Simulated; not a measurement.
# Te4Mo3: one candidate structure, part 2 of 2

Where does Te4Mo3 go from the start given, structure reported for this formula (R-3, No. 148)?

DFT PBE, scalar-relativistic, plane waves, PAW. The steps go on from the part before.

## (6) Relaxation repeated from the new cell

The input, input.yaml:

```yaml
crystal:
  lattice:
    - [5.1710697076, 2.9855184877, 3.9943160125]
    - [-5.1710697076, 2.9855184877, 3.9943160125]
    - [0.0, -5.9710369753, 3.9943160125]
  atoms:
    - { symbol: Te, position: [0.2845879814, 0.2845879814, 0.2845879814] }
    - { symbol: Te, position: [0.7154120186, 0.7154120186, 0.7154120186] }
    - { symbol: Te, position: [0.8823089049, 0.6176562704, 0.2405269136] }
    - { symbol: Te, position: [0.2405269136, 0.8823089049, 0.6176562704] }
    - { symbol: Te, position: [0.6176562704, 0.2405269136, 0.8823089049] }
    - { symbol: Te, position: [0.1176910951, 0.3823437296, 0.7594730864] }
    - { symbol: Te, position: [0.7594730864, 0.1176910951, 0.3823437296] }
    - { symbol: Te, position: [0.3823437296, 0.7594730864, 0.1176910951] }
    - { symbol: Mo, position: [0.9529241415, 0.2522807476, 0.0806299689] }
    - { symbol: Mo, position: [0.0806299689, 0.9529241415, 0.2522807476] }
    - { symbol: Mo, position: [0.2522807476, 0.0806299689, 0.9529241415] }
    - { symbol: Mo, position: [0.0470758585, 0.7477192524, 0.9193700311] }
    - { symbol: Mo, position: [0.9193700311, 0.0470758585, 0.7477192524] }
    - { symbol: Mo, position: [0.7477192524, 0.9193700311, 0.0470758585] }
basis:
  ecutwfc: 420
kpoints:
  mp_grid: { grid: [6, 6, 6] }
hamiltonian:
  xc: pbe
scf:
  occupations: { method: gaussian, width: 0.1 }
output:
  forces: true
  stress: true
  eigenvalues: true
  write_density: true
  write_potential: true
  elf: true
  volumetric_format: npy
relax:
  adjacent_minimum: "off"
  f_tol: 0.01
  max_steps: 80
  cell: { stress_tol: 0.05 }
```

Command:

```
> dft run input.yaml --threads 4 --pin off --max-ram 8192MiB --backend cpu --events-out ev --progress --plain --runs-dir out
```

The program printed:

```text
Warning: RAYON_NUM_THREADS=4 ignored (pool sized by the plan → 4); use --threads N
Engine: dft, aarch64-unknown-linux-gnu
Pseudopotentials: kind: paw
Pseudopotential: Te, paw, valence charge 16, recommended cutoff 420 eV (normal), Te.paw
Pseudopotential: Mo, paw, valence charge 14, recommended cutoff 420 eV (normal), Mo.paw
Functional definition: PBE
  parameter kappa = 0.804
  parameter beta = 0.06672455060314922
  exchange = pbe_x(kappa = kappa, mu = beta*pi^2/3)
  correlation = pbe_c(beta = beta)
Crystal: 14 atoms, lattice volume = 369.993 Å³
Basis set: ecut = 420 eV, 7189 PW (Γ), exchange–correlation on 100×100×100 points (8 copies of the dense FFT grid, shifted against one another)
Bands: 128, of which v1, the nominal top of the filled ones, is band 106 counted from 1 (105 counted from 0)
Symmetry: 6 space group operations
Space group: R-3 (ITA 148), of the structure as read, at distance tolerance 7.2e-5 Å
k-points: 40 of 216
Non-local potential: Te, projectors of the file, l = 0: 2, l = 1: 2, l = 2: 2, l = 3: 2
Non-local potential: Mo, projectors of the file, l = 0: 3, l = 1: 2, l = 2: 2, l = 3: 1
PAW form: soft (Blöchl's): semilocal exchange-correlation on the pseudo side does not see the compensation charge
PAW one-centre angular grid: Te, 590 points (default); XC on 64 Gauss nodes
PAW one-centre angular grid: Mo, 590 points (default); XC on 64 Gauss nodes
Initial density: superposition of atomic densities (neutral atoms: chi_scale 0, normalization atom), corrected by the library's trained network
Initial wavefunctions: pseudopotential atomic-orbital guess
Functional: x = pbe(κ = 0.804, μ = 0.2195149727645171), c = pbe(β = 0.06672455060314922)
SCF iter   1: F=—  HF=-85579.271336 eV  |F-HF|=—  |Δ(HF+E_count)|=         —  Δρ=4.88e-3  dr2=8.23e-2  ethr=1.77e-3  ⟨swp⟩=6.0  Hψ=18760  notcnv=0  defer=3
preconditioner: auto → LDOS  [metal: Δε(μ)=0.037 eV  Ē_g=6.611 eV  σ=0.100 eV  W_gap=0.20  n_scr=86 (ndim 8)  ℏωp=17.7 eV  f_vac=0.071  D(μ)=5.45/eV (n_scr^D=26)  β→1.0]
SCF iter   2: F=—  HF=-85579.295878 eV  |F-HF|=—  |Δ(HF+E_count)|=   2.45e-2  Δρ=2.14e-3  dr2=6.56e-2  ethr=3.88e-5  ⟨swp⟩=2.0  Hψ=8151  notcnv=0  defer=108
SCF iter   3: F=—  HF=-85579.285856 eV  |F-HF|=—  |Δ(HF+E_count)|=   1.00e-2  Δρ=7.72e-4  dr2=7.55e-3  ethr=3.10e-5  ⟨swp⟩=2.0  Hψ=6671  notcnv=0  defer=108
SCF iter   4: F=—  HF=-85579.284822 eV  |F-HF|=—  |Δ(HF+E_count)|=   1.03e-3  Δρ=1.99e-4  dr2=2.24e-4  ethr=3.56e-6  ⟨swp⟩=2.0  Hψ=6671  notcnv=0  defer=108
SCF iter   5: F=—  HF=-85579.284824 eV  |F-HF|=—  |Δ(HF+E_count)|=   2.31e-6  Δρ=3.80e-5  dr2=5.03e-6  ethr=1.06e-7  ⟨swp⟩=2.0  Hψ=6105  notcnv=0  defer=108
SCF iter   6: F=—  HF=-85579.285054 eV  |F-HF|=—  |Δ(HF+E_count)|=   2.30e-4  Δρ=9.91e-6  dr2=2.43e-7  ethr=2.37e-9  ⟨swp⟩=2.0  Hψ=7692  notcnv=0  defer=55
SCF iter   7: F=-85579.285054 eV  HF=-85579.285054 eV  |F-HF|=7.22e-9  |Δ(HF+E_count)|=   3.06e-7  Δρ=2.75e-6  dr2=2.01e-8  ethr=4.72e-11  ⟨swp⟩=15.1  Hψ=36936  notcnv=0
SCF 1 converged in 7 iterations: F = -85579.285054 eV  dr2 = 2.01e-8
relax step   1: F+E_penalty+E_count = -85579.28505438 eV  Δ(F+E_penalty+E_count) = +0.000e0 eV  max|allowed force component| = 2.334e-2 eV/Å  Δτ_max = 0.0000 Å  P = -0.013 GPa  Ω = 369.993 Å³  (7 SCF iters, dr2 threshold 1.00e-7 eV, accepted)
[... 11 lines left out ...]
relax step   2: F+E_penalty+E_count = -85579.28543652 eV  Δ(F+E_penalty+E_count) = -3.821e-4 eV  max|allowed force component| = 1.532e-2 eV/Å  Δτ_max = 0.0084 Å  P = -0.009 GPa  Ω = 368.904 Å³  energy of the carried Pulay correction = +1.990e-4 eV  (5 SCF iters, dr2 threshold 3.41e-8 eV, accepted)
[... 9 lines left out ...]
relax step   3: F+E_penalty+E_count = -85579.28549468 eV  Δ(F+E_penalty+E_count) = -5.816e-5 eV  max|allowed force component| = 1.387e-3 eV/Å  Δτ_max = 0.0032 Å  P = +0.002 GPa  Ω = 369.393 Å³  energy of the carried Pulay correction = +1.097e-4 eV  (5 SCF iters, dr2 threshold 1.47e-8 eV, accepted)
[... 10 lines left out ...]
relax step   4: F+E_penalty+E_count = -85579.28540128 eV  Δ(F+E_penalty+E_count) = +9.340e-5 eV  max|allowed force component| = 1.389e-3 eV/Å  Δτ_max = 0.0000 Å  P = +0.002 GPa  Ω = 369.393 Å³  stress off target by 2.11e-3 GPa  SCF on the basis re-selected at this cell (its energy is not comparable with the rows above)  (5 SCF iters)
basis re-selected at this cell: Δ(F+E_penalty+E_count) = +9.340e-5 eV, ΔP = +0.000 GPa vs the last step (what re-selecting the basis moved, of the pressure what is left beyond the Pulay correction that the steps carried, after the strain that the cell walked since its last selection, with what the two solves' SCF thresholds leave and, on support functions, any second-order correction that the steps lacked; it is no measure of the basis error at this ecutwfc). The dense FFT grid was sized anew with the basis: this SCF ran on 48×48×48 points, the steps before it on 50×50×50, so part of this shift can come from that change (see relax.cell in the input reference). This SCF's stress stands 2.11e-3 GPa from its target on what of the cell is left free (relax.cell.stress_tol is 5.00e-2 GPa) and its largest allowed force component is 1.39e-3 eV/Å (relax.f_tol is 1.00e-2 eV/Å): within both
SCF converged after 5 iterations
Free energy (F): -85579.285401 eV
Harris-Foulkes:  -85579.285401 eV  (|F-HF|=7.28e-11)
Internal energy: -85579.256510 eV  (E = F + TS)
E sigma→0 (E₀):  -85579.270955 eV
Entropy (-TS):   -0.028892 eV (-2.064 meV/atom)
Fermi energy:    11.218565 eV
--- Per-component energies (eV) ---
  E_band       = -2853.883138
  E_kinetic    = 4096.555947
  E_local      = -20824.032641  (includes V_loc(G=0)·N_el)
  E_nonlocal   = -1617.647099
  E_hartree    = 10804.854932
  E_xc         = -2094.986348
  E_vxc        = -2207.100705  (∫ρ·V_xc dr)
  E_paw        = -56511.899384  (= ΣΔE_a)
  E_vpaw       = -3911.366150  (= ΣTr[D̂ρ^β])
  E_aug_tail   = -0.001249  (compensation charges beyond the density's cutoff)
  E_ewald      = -19432.100667
  E_smearing   = -0.028892  (= −TS)
  E_closure    = 0.000000  (closes the sum)
  Σ components = -85579.285401   (vs F -85579.285401, Δ=0.00e0)
--- Forces (eV/Å), atoms counted from 1 ---
  atom   1  Te     0.00000000     0.00000000     0.00138875
  atom   2  Te    -0.00000000    -0.00000000    -0.00138875
  atom   3  Te    -0.00032276    -0.00118989    -0.00050562
  atom   4  Te     0.00119186     0.00031543    -0.00050562
  atom   5  Te    -0.00086909     0.00087446    -0.00050562
  atom   6  Te     0.00032276     0.00118989     0.00050562
  atom   7  Te    -0.00119186    -0.00031543     0.00050562
  atom   8  Te     0.00086909    -0.00087446     0.00050562
  atom   9  Mo    -0.00037922    -0.00070952    -0.00063745
  atom  10  Mo     0.00080408     0.00002634    -0.00063745
  atom  11  Mo    -0.00042485     0.00068318    -0.00063745
  atom  12  Mo     0.00037922     0.00070952     0.00063745
  atom  13  Mo    -0.00080408    -0.00002634     0.00063745
  atom  14  Mo     0.00042485    -0.00068318     0.00063745
  max |Σ_I F_I| component: 5.31e-18 eV/Å
--- Stress (GPa, compression-positive) ---
        0.001819       0.000000       0.000000
       -0.000000       0.001819       0.000000
        0.000000       0.000000       0.002112
  P = ⅓ Tr σ = 0.0019 GPa (0.019 kbar)
--- Band table (eV; the first three rows and the last of 40) ---
  k-point 0: bands = ["-49.4174", "-49.3185", "-49.2928", "-49.2928", "-49.2448", "-49.2448", "-25.3496", "-25.3483", "-25.3483", "-25.3456", "-25.3444", "-25.3444", "-25.3375", "-25.3363", "-25.3363", "-25.3360", "-25.3357", "-25.3357", "-25.3285", "-25.3246", "-25.3246", "-25.3244", "-25.3230", "-25.3230", "-25.2916", "-25.2916", "-25.2905", "-25.2898", "-25.2898", "-25.2894", "-25.2859", "-25.2856", "-25.2844", "-25.2844", "-25.2838", "-25.2838", "-25.2327", "-25.2327", "-25.2325", "-25.2325", "-25.2164", "-25.2164", "-25.2158", "-25.2158", "-25.2100", "-25.2097", "-23.9020", "-23.7736", "-23.7269", "-23.7182", "-23.7182", "-23.7085", "-23.7085", "-23.4023", "-23.4023", "-23.3445", "-23.1905", "-23.1905", "-23.1806", "-23.1737", "-23.1009", "-23.1009", "-23.0978", "-23.0978", "-0.9769", "0.2662", "0.2662", "0.3997", "0.5388", "0.5554", "0.5554", "0.8792", "6.2961", "6.2961", "6.4790", "6.8663", "6.8663", "6.9735", "7.3586", "7.4498", "7.5051", "7.5051", "7.9062", "7.9062", "8.0510", "8.3445", "8.3445", "8.5829", "8.9954", "8.9954", "9.4412", "9.5957", "9.5957", "9.5985", "9.8040", "9.8750", "9.8750", "9.9665", "9.9665", "10.2538", "10.3675", "10.3675", "10.6399", "11.0191", "11.0191", "11.1233", "11.7876", "11.7876", "12.8187", "12.8187", "12.8906", "12.8906", "13.1802", "13.3254", "13.7077", "13.8701", "13.8701", "14.1191", "14.1191", "14.2469", "14.3571", "14.3571", "14.4202", "14.7510", "14.7510", "15.5496", "15.6130", "16.6932"]
[... 3 lines left out ...]
--- Relaxed structure (3 steps of the walk, 3 accepted, 1 SCFs on fresh bases) ---
  F+E_penalty+E_count = -85579.28540128 eV   max|allowed force component| = 1.389e-3 eV/Å   (the final SCF, on the basis selected at the relaxed cell)
  cell:  # Å, volume = 369.3926 Å³
    - [5.169538230859161, 2.9846342891892474, 3.9901940924401487]
    - [-5.169538230859161, 2.9846342891892474, 3.9901940924401487]
    - [3.5115741522349566e-20, -5.969268578328547, 3.99019409247751]
  atoms:
    - { symbol: Te, position: [0.28501763960293264, 0.28501763960293264, 0.2850176396029326] }
    - { symbol: Te, position: [0.7149823603970673, 0.7149823603970673, 0.7149823603970672] }
    - { symbol: Te, position: [0.8825923754649829, 0.6176156686560215, 0.24073441496944536] }
    - { symbol: Te, position: [0.2407344149694456, 0.8825923754649829, 0.6176156686560215] }
    - { symbol: Te, position: [0.6176156686560215, 0.2407344149694456, 0.8825923754649829] }
    - { symbol: Te, position: [0.11740762453501724, 0.38238433134397876, 0.7592655850305545] }
    - { symbol: Te, position: [0.7592655850305545, 0.11740762453501724, 0.3823843313439786] }
    - { symbol: Te, position: [0.3823843313439787, 0.7592655850305547, 0.11740762453501713] }
    - { symbol: Mo, position: [0.9531534585938672, 0.2526285967657079, 0.08086838007859881] }
    - { symbol: Mo, position: [0.08086838007859887, 0.9531534585938672, 0.2526285967657078] }
    - { symbol: Mo, position: [0.2526285967657078, 0.08086838007859876, 0.9531534585938672] }
    - { symbol: Mo, position: [0.04684654140613287, 0.7473714032342922, 0.9191316199214012] }
    - { symbol: Mo, position: [0.9191316199214014, 0.04684654140613298, 0.7473714032342922] }
    - { symbol: Mo, position: [0.7473714032342924, 0.9191316199214015, 0.04684654140613287] }
```

Run time: 2.4 min. Hardware: 4 threads of Arm Neoverse V1, shared host; peak memory 2 GiB.

Relaxation path:

```
step  E - E(step 1) (eV/cell)  largest force component (eV/Å)  pressure (GPa)  volume (Å³)
   1                   0.0000                          0.0233           -0.01       369.99
   2                  -0.0004                          0.0153           -0.01       368.90
   3                  -0.0004                          0.0014            0.00       369.39
   4                  -0.0003                          0.0014            0.00       369.39
```

Step 1 is the start. Step 4 repeats the geometry before it on a plane-wave basis chosen anew for that cell, so its energy need not be comparable with the rows above.

|  | before | after | change |
| --- | --- | --- | --- |
| a (Å) | 7.184 | 7.180 | -0.1 % |
| b (Å) | 7.184 | 7.180 | -0.1 % |
| c (Å) | 7.184 | 7.180 | -0.1 % |
| α (°) | 92.08 | 92.11 | 0.0 % |
| β (°) | 92.08 | 92.11 | 0.0 % |
| γ (°) | 92.08 | 92.11 | 0.0 % |
| volume (Å³/atom) | 26.43 | 26.39 | -0.2 % |
| shortest distance (Å) | 2.691 | 2.691 | 0.0 % |
| space group (0.01 Å) | R-3 | R-3 | same |

The run keeps the 6 symmetry operations of the start, so it could not have lowered the symmetry.

Density in a lattice plane of the grid's cell (edges 7.18 and 7.18 Å, at 0.241 of the third edge), which holds Te and Mo.

Ten even steps from '0' (0.02 e/Å³) to '9' (14.85 e/Å³):
```
000000000000013420000000
000000000000038961000000
000000000000027851000000
000000000000002210000000
000000000000000000000000
000000000000000000000000
000000000000000000000000
000000000000000000000000
000000000000000000000000
000000000000000000000000
000000000000000000000000
000000000000000000000000
000000221000000000000000
000002574100000000000000
000001563100000000000000
000000110000000000000000
210000000000000000000123
420000000000000000000244
310000000000000000000244
100000000000000000000122
```
Columns run along the first of these edges and rows up along the second, over one cell in 24 and 20 even steps from the bottom left corner. Atoms in the plane (fractional): Te at (0.62, 0.88), Mo at (0.95, 0.08).

ELF in the same plane.

Ten even steps from '0' (0.01) to '9' (0.72):
```
324432222258752125762244
445543222368620003664333
666666532368730004665445
666677753358764346763335
776667752137987778852235
887777641014899997531236
888776420001355543211235
566643100000000112232224
222211111100000246776422
000012466531003799888742
101357889984115998878863
113677777897226998777874
235765334788325997777874
247763001578413788888863
236763002578411367887421
533665445687300123443345
962477677885100112223799
983356777753234554325986
994444333334577788524987
853442222236876667842699
```
Columns run along the first of these edges and rows up along the second, over one cell in 24 and 20 even steps from the bottom left corner. Atoms in the plane (fractional): Te at (0.62, 0.88), Mo at (0.95, 0.08).

Both are smooth fields of the valence electrons: close to the nuclei they are not physical.

Outside the cores ELF peaks at 0.79 beside Te, off the lines to its neighbours, 1.4 Å from Te; 0.65 on the Te–Mo line, 1.3 Å from Te.

## (7) Results

The summary covers parts 1 to 2. Changes of volume or cell count from the first structure of part 1.

Formation energies count from the elements, computed with the same settings in runs not shown here.

```
                          quantity                                                                          value
               cell (conventional)  a = 10.339 Å, b = 10.339 Å, c = 11.971 Å, α = 90.00°, β = 90.00°, γ = 120.00°
                       space group                                                                  R-3 (No. 148)
                            volume                                                                  26.39 Å³/atom
                   gap on the mesh                                                                   none (metal)
formation energy from the elements                                                                 -0.247 eV/atom
```

The space group stayed R-3, and from the first guess the volume went from 24.94 to 26.39 Å³/atom. With -0.25 eV/atom it lies under the elements, which doesn't yet make it stable against other compounds of them. Spin-orbit coupling is left out, which matters for the bands of Te.
